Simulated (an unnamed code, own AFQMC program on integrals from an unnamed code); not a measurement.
# WO (quintet): AFQMC on the coupled-cluster ladder, def2-TZVPP, part 2 of 2

unnamed code, Gaussian basis, and an in-house AFQMC program on its integrals; all values are calculated; def2-TZVPP, frozen cores.

**9. CCSDT(Q) on UHF**

in.yaml reads:

```yaml
crystal:
  periodic: [false, false, false]
  atoms:
    - {symbol: W, position_ang: [0.000000, 0.000000, 0.000000]}
    - {symbol: O, position_ang: [0.000000, 0.000000, 1.703200]}
basis:
  gaussian: {orbitals: def2-TZVPP}
magnetization: {spin_polarized: true, initial_magnetization: 4}
correlation: {method: ccsdt_q, electrons: outside_noble_gas}
```

Run with:

```sh
$ dft run in.yaml --threads 1 --pin off --events-out ev --progress --plain --max-ram 15360MiB --backend cuda --devices 0, --max-vram 18GiB
```

Output:

```text
Functional definition: HF
  name "HF"
  cite "Fock, Z. Phys. 61, 126 (1930) doi:10.1007/BF01340294"
  parent pbe
  exchange = exact_x
  correlation = 0
1062 factors; integrals over basis functions are off by at most 1.6e-7 eV
mean field evaluation 1: about -3838.6237 eV, gradient 3.3e1 eV
mean field evaluation 2: about -3838.6346 eV, gradient 3.3e1 eV
mean field evaluation 4: about -3843.2235 eV, gradient 4.1e0 eV
mean field evaluation 8: about -3843.7643 eV, gradient 7.8e-1 eV
mean field evaluation 16: about -3843.8324 eV, gradient 1.2e-3 eV
mean field evaluation 32: about -3838.9072 eV, gradient 4.1e0 eV
mean field evaluation 64: about -3842.9856 eV, gradient 2.6e-6 eV
mean field evaluation 96: about -3841.6139 eV, gradient 1.3e1 eV
mean field evaluation 128: about -3839.2425 eV, gradient 1.6e0 eV
mean field evaluation 160: about -3843.8323 eV, gradient 2.5e-2 eV
mean field evaluation 192: about -3842.0970 eV, gradient 1.0e0 eV
mean field evaluation 224: about -3842.1909 eV, gradient 1.2e-2 eV
mean field evaluation 256: about -3840.9622 eV, gradient 4.2e0 eV
mean field evaluation 288: about -3840.9099 eV, gradient 3.8e-1 eV
mean field evaluation 320: about -3840.8940 eV, gradient 3.8e-3 eV
mean field evaluation 352: about -3839.5456 eV, gradient 8.5e-2 eV
mean field evaluation 384: about -3841.0030 eV, gradient 1.3e0 eV
mean field evaluation 416: about -3840.6399 eV, gradient 6.7e-2 eV
mean field evaluation 448: about -3839.8637 eV, gradient 5.7e0 eV
mean field evaluation 480: about -3840.3030 eV, gradient 4.1e-2 eV
mean field evaluation 512: about -3839.5185 eV, gradient 3.3e0 eV
mean field evaluation 544: about -3839.6326 eV, gradient 2.3e-3 eV
mean field evaluation 576: about -3839.6354 eV, gradient 1.4e-1 eV
mean field evaluation 608: about -3839.8314 eV, gradient 3.0e-3 eV
mean field evaluation 640: about -3842.9100 eV, gradient 9.3e-1 eV
mean field evaluation 672: about -3839.1582 eV, gradient 3.2e0 eV
mean field evaluation 704: about -3839.1401 eV, gradient 1.1e-1 eV
mean field evaluation 736: about -3839.0587 eV, gradient 2.6e0 eV
mean field evaluation 768: about -3839.0336 eV, gradient 3.8e-1 eV
mean field evaluation 800: about -3839.1287 eV, gradient 3.3e0 eV
mean field evaluation 832: about -3839.3080 eV, gradient 4.8e-3 eV
mean field evaluation 864: about -3843.8314 eV, gradient 2.6e-1 eV
mean field evaluation 896: about -3840.6404 eV, gradient 1.2e-3 eV
mean field evaluation 928: about -3840.1933 eV, gradient 1.7e0 eV
mean field evaluation 960: about -3840.9236 eV, gradient 5.3e-2 eV
mean field evaluation 992: about -3837.1415 eV, gradient 7.2e0 eV
mean field evaluation 1024: about -3841.0714 eV, gradient 6.4e-2 eV
mean field -3843.83240148 eV, -141.2582353112 hartree, gradient 1.7e-6 eV, S^2 6.187283; 16 other end points of the search recorded, 0 dependent functions left out
determinant -3843.83240148 eV, -141.2582353112 hartree, with singles and doubles -3853.69439004 eV, -141.6206567062 hartree
determinant -3842.98559160 eV, -141.2271156220 hartree, with singles and doubles -3852.67786972 eV, -141.5833002733 hartree
determinant -3842.19092430 eV, -141.1979121374 hartree, with singles and doubles -3851.95263154 eV, -141.5566482619 hartree
determinant -3841.07158751 eV, -141.1567772690 hartree, with singles and doubles -3850.94244976 eV, -141.5195247661 hartree
determinant -3840.92389630 eV, -141.1513497174 hartree, with singles and doubles -3850.48065587 eV, -141.5025541538 hartree
determinant -3840.89397044 eV, -141.1502499622 hartree, with singles and doubles -3850.36215269 eV, -141.4981992422 hartree
determinant -3840.64036962 eV, -141.1409303038 hartree, with singles and doubles -3849.57219487 eV, -141.4691688276 hartree
5 core orbitals not correlated: weight in the atoms' cores, before any rotation towards them, 0.968 or more for the frozen orbitals, at most 0.027 for the correlated occupied ones
reference -3843.83240148 eV, -141.2582353112 hartree; 8, 4 occupied and 74, 78 virtual orbitals, 1062 factors
second order -10.00549853 eV of doubles, -0.00000000 eV of singles
cycle   1  -9.11280265 eV  change    8.9e-1 eV  update   1.8e-1
cycle   2  -9.88452413 eV  change   -7.7e-1 eV  update   1.6e-1
cycle   3  -10.35067716 eV  change   -4.7e-1 eV  update   4.8e-2
cycle   4  -10.52449414 eV  change   -1.7e-1 eV  update   3.0e-2
cycle   5  -10.48346974 eV  change    4.1e-2 eV  update   1.7e-2
cycle   6  -10.45151080 eV  change    3.2e-2 eV  update   1.1e-2
cycle   7  -10.47685217 eV  change   -2.5e-2 eV  update   5.1e-3
cycle   8  -10.49726674 eV  change   -2.0e-2 eV  update   3.4e-3
cycle   9  -10.49101837 eV  change    6.2e-3 eV  update   1.8e-3
cycle  10  -10.49272340 eV  change   -1.7e-3 eV  update   1.3e-3
cycle  11  -10.49164184 eV  change    1.1e-3 eV  update   8.8e-4
cycle  12  -10.49141945 eV  change    2.2e-4 eV  update   4.2e-4
cycle  13  -10.49139338 eV  change    2.6e-5 eV  update   3.0e-4
cycle  14  -10.49148588 eV  change   -9.3e-5 eV  update   1.3e-4
cycle  15  -10.49152499 eV  change   -3.9e-5 eV  update   7.9e-5
cycle  16  -10.49142701 eV  change    9.8e-5 eV  update   5.0e-5
cycle  17  -10.49135995 eV  change    6.7e-5 eV  update   3.4e-5
cycle  18  -10.49133786 eV  change    2.2e-5 eV  update   2.0e-5
cycle  19  -10.49132808 eV  change    9.8e-6 eV  update   1.1e-5
cycle  20  -10.49132428 eV  change    3.8e-6 eV  update   6.3e-6
cycle  21  -10.49132622 eV  change   -1.9e-6 eV  update   3.9e-6
cycle  22  -10.49133135 eV  change   -5.1e-6 eV  update   2.7e-6
cycle  23  -10.49132969 eV  change    1.7e-6 eV  update   1.9e-6
cycle  24  -10.49133023 eV  change   -5.3e-7 eV  update   1.1e-6
perturbative correction -0.04570451 eV, -0.0016796096 hartree
Total energy: -3854.36943622 eV, -141.6454641955 hartree
```

Run time: 49 s. Hardware: 1 × NVIDIA H100 80GB HBM3 with 1 thread of AMD EPYC 7R13 (Zen 3), shared host; peak host memory 0.99 GiB.

From the report: ⟨S²⟩ of the determinant 6.187 (pure quintet: 6.00); correlation -10.5370 eV; T1 0.049; largest double amplitude 0.09.

**10. Phaseless AFQMC, CISD trial on UHF**

It reads the integrals that the CCSD(T) run on this determinant wrote.

Run with:

```sh
$ afqmc ham --method phaseless --trial cisd --walkers 1800 --populations 20 --least-time 60 --time-step 0.005 --steps-per-block 50 --equilibration-blocks 40 --max-blocks 4000 --target-error 0.00021 --factor-cut 1e-05 --start spin_pure --seed 3325 --release-times 0.24,0.5,1,1.5 --release-step 0.02 --release-every 3 --taylor-order 6
```

Output:

```text
orbitals 82  electrons 8 4  factors 580 of 580
reference energy -141.25823470 Eh
CCSD correlation -0.36267890 Eh in 17 cycles, weight of the determinant in the CISD state 0.8445
energy of the start -141.608750 Eh
 block  time / (1/Eh)  mean weight  energy / Eh
     1     0.250  1.0004  -141.616795
     2     0.500  1.0001  -141.626526
     3     0.750  1.0002  -141.633103
     4     1.000  1.0003  -141.635871
     5     1.250  1.0002  -141.636454
     6     1.500  1.0000  -141.640998
     7     1.750  0.9997  -141.640433
     8     2.000  1.0001  -141.641705
     9     2.250  0.9999  -141.638634
    10     2.500  0.9994  -141.638403
    13     3.250  1.0005  -141.642659
    17     4.250  1.0006  -141.646366
    21     5.250  0.9994  -141.644875
    25     6.250  1.0001  -141.644710
    29     7.250  1.0006  -141.645375
    33     8.250  1.0008  -141.641822
    37     9.250  0.9997  -141.642919
    41    10.250  1.0001  -141.639809
    45    11.250  1.0002  -141.642074
    49    12.250  1.0005  -141.647379
    53    13.250  0.9994  -141.642314
    57    14.250  1.0004  -141.642243
    61    15.250  0.9995  -141.642134
    65    16.250  1.0004  -141.641602
    69    17.250  0.9990  -141.643311
    73    18.250  1.0005  -141.641029
    77    19.250  0.9999  -141.643292
    81    20.250  1.0000  -141.643815
    85    21.250  0.9993  -141.643480
    89    22.250  0.9998  -141.643821
    93    23.250  1.0003  -141.644665
    97    24.250  0.9995  -141.640083
   101    25.250  1.0004  -141.641636
   105    26.250  1.0006  -141.644256
   109    27.250  0.9999  -141.644497
   113    28.250  1.0012  -141.642289
   117    29.250  1.0006  -141.642467
   121    30.250  1.0001  -141.642920
   125    31.250  1.0005  -141.640423
   129    32.250  0.9996  -141.643955
   133    33.250  1.0001  -141.646191
   137    34.250  1.0001  -141.644726
   141    35.250  1.0002  -141.643562
   145    36.250  0.9998  -141.641323
   149    37.250  0.9992  -141.644144
   153    38.250  1.0007  -141.642173
   157    39.250  1.0003  -141.646378
   161    40.250  1.0009  -141.646576
   165    41.250  0.9995  -141.651570
   169    42.250  0.9993  -141.641774
   173    43.250  1.0002  -141.642564
error from the spread of 20 populations
released: time / (1/Eh)  energy / Eh  error  mean overlap
  0.24  -141.643615  0.000297  1.0000
  0.50  -141.644043  0.000266  0.9959
  1.00  -141.644879  0.000288  0.9891
  1.50  -141.645026  0.000370  0.9824
energy -141.643307 +/- 0.000276 Eh
```

Hardware: 1 × NVIDIA H100 80GB HBM3 with 2 threads of AMD EPYC 7R13 (Zen 3), shared host.

Energy -3854.3107 ± 0.0075 eV. Caveats: constraint bias not in the error.

**11. Phaseless AFQMC, single-determinant trial on UHF**

It reads the integrals that the CCSD(T) run on this determinant wrote.

Run with:

```sh
$ afqmc ham --method phaseless --trial hf --walkers 1800 --populations 20 --least-time 40 --time-step 0.005 --steps-per-block 20 --equilibration-blocks 160 --max-blocks 4000 --target-error 0.0010500000000000002 --factor-cut 1e-05 --start spin_pure --seed 8324 --taylor-order 6
```

Output:

```text
orbitals 82  electrons 8 4  factors 580 of 580
reference energy -141.25823470 Eh
CCSD correlation -0.36267890 Eh in 17 cycles, weight of the determinant in the CISD state 0.8445
energy of the start -141.264174 Eh
 block  time / (1/Eh)  mean weight  energy / Eh
     1     0.100  1.0026  -141.387948
     2     0.200  1.0027  -141.464812
     3     0.300  1.0030  -141.505127
     4     0.400  1.0021  -141.533283
     5     0.500  1.0018  -141.551444
     6     0.600  1.0016  -141.568646
     7     0.700  1.0016  -141.583672
     8     0.800  1.0014  -141.591530
     9     0.900  1.0018  -141.593380
    10     1.000  1.0000  -141.599337
    12     1.200  1.0005  -141.606533
    23     2.300  0.9996  -141.622499
    34     3.400  0.9991  -141.634676
    45     4.500  1.0005  -141.632449
    56     5.600  0.9996  -141.635714
    67     6.700  0.9996  -141.637906
    78     7.800  0.9998  -141.641022
    89     8.900  0.9994  -141.640249
   100    10.000  1.0010  -141.653203
   111    11.100  0.9996  -141.642763
   122    12.200  1.0006  -141.649298
   133    13.300  1.0001  -141.642301
   144    14.400  1.0002  -141.649072
   155    15.500  0.9993  -141.641068
   166    16.600  0.9999  -141.657077
   177    17.700  0.9996  -141.641398
   188    18.800  0.9998  -141.637193
   199    19.900  0.9994  -141.637376
   210    21.000  1.0004  -141.648251
   221    22.100  1.0011  -141.665768
   232    23.200  1.0009  -141.660220
   243    24.300  1.0001  -141.639366
   254    25.400  0.9996  -141.641930
   265    26.500  0.9996  -141.637916
   276    27.600  1.0000  -141.632223
   287    28.700  1.0000  -141.624479
   298    29.800  0.9994  -141.645936
   309    30.900  1.0001  -141.649154
   320    32.000  1.0008  -141.638995
   331    33.100  1.0005  -141.649595
   342    34.200  0.9999  -141.636856
   353    35.300  1.0001  -141.629984
   364    36.400  1.0002  -141.640628
   375    37.500  1.0006  -141.636858
   386    38.600  0.9994  -141.630343
   397    39.700  0.9999  -141.628591
   408    40.800  0.9997  -141.639944
   419    41.900  0.9992  -141.652002
   430    43.000  0.9999  -141.647554
   441    44.100  1.0010  -141.647673
error from the spread of 20 populations
energy -141.642470 +/- 0.001161 Eh
```

Hardware: 1 × NVIDIA H100 80GB HBM3 with 2 threads of AMD EPYC 7R13 (Zen 3), shared host.

Energy -3854.2879 ± 0.0316 eV. Caveats: constraint bias not in the error.

**12. AFQMC on the ladder**

On the UHF determinant, counted from CCSDT(Q) (a yardstick, not exact):

| level | energy (eV) | from CCSDT(Q) (meV) | statistical error (meV) |
| --- | --- | --- | --- |
| HF | -3843.8324 | +10537.1 |  |
| MP2 | -3853.8379 | +531.6 |  |
| CCSD | -3853.7014 | +668.1 |  |
| CCSD(T) | -3854.2953 | +74.1 |  |
| CCSDT(Q) | -3854.3694 | 0.0 |  |
| Phaseless AFQMC, CISD trial, step 0.005, 1800 walkers | -3854.3107 | +58.7 | 7.5 |
| Phaseless AFQMC, single-determinant trial, step 0.005, 1800 walkers | -3854.2879 | +81.5 | 31.6 |

The functionals' totals stand on their own zeros and serve differences with other points: PBE -3870.325 eV; r2SCAN -3871.439 eV; PBE0 -3868.749 eV; B3LYP -3871.672 eV; wB97M-V -3867.967 eV; B2PLYP -3864.673 eV.

**13. Summary of results**

This closing draws on all 2 parts.

| quantity | value |
| --- | --- |
| CCSD(T) on UHF from CCSDT(Q) | +74.1 meV |
| Phaseless AFQMC, CISD trial on UHF from CCSDT(Q) | +58.7 ± 7.5 meV |
| Phaseless AFQMC, single-determinant trial on UHF from CCSDT(Q) | +81.5 ± 31.6 meV |

What this shows: On UHF the phaseless walk with the CISD trial lies +58.7 meV from CCSDT(Q), 8 times its error bar. Error bars are statistical and leave out the constraint, the time step and what remains of the start. W carries a core potential, and spin-orbit coupling is left out.
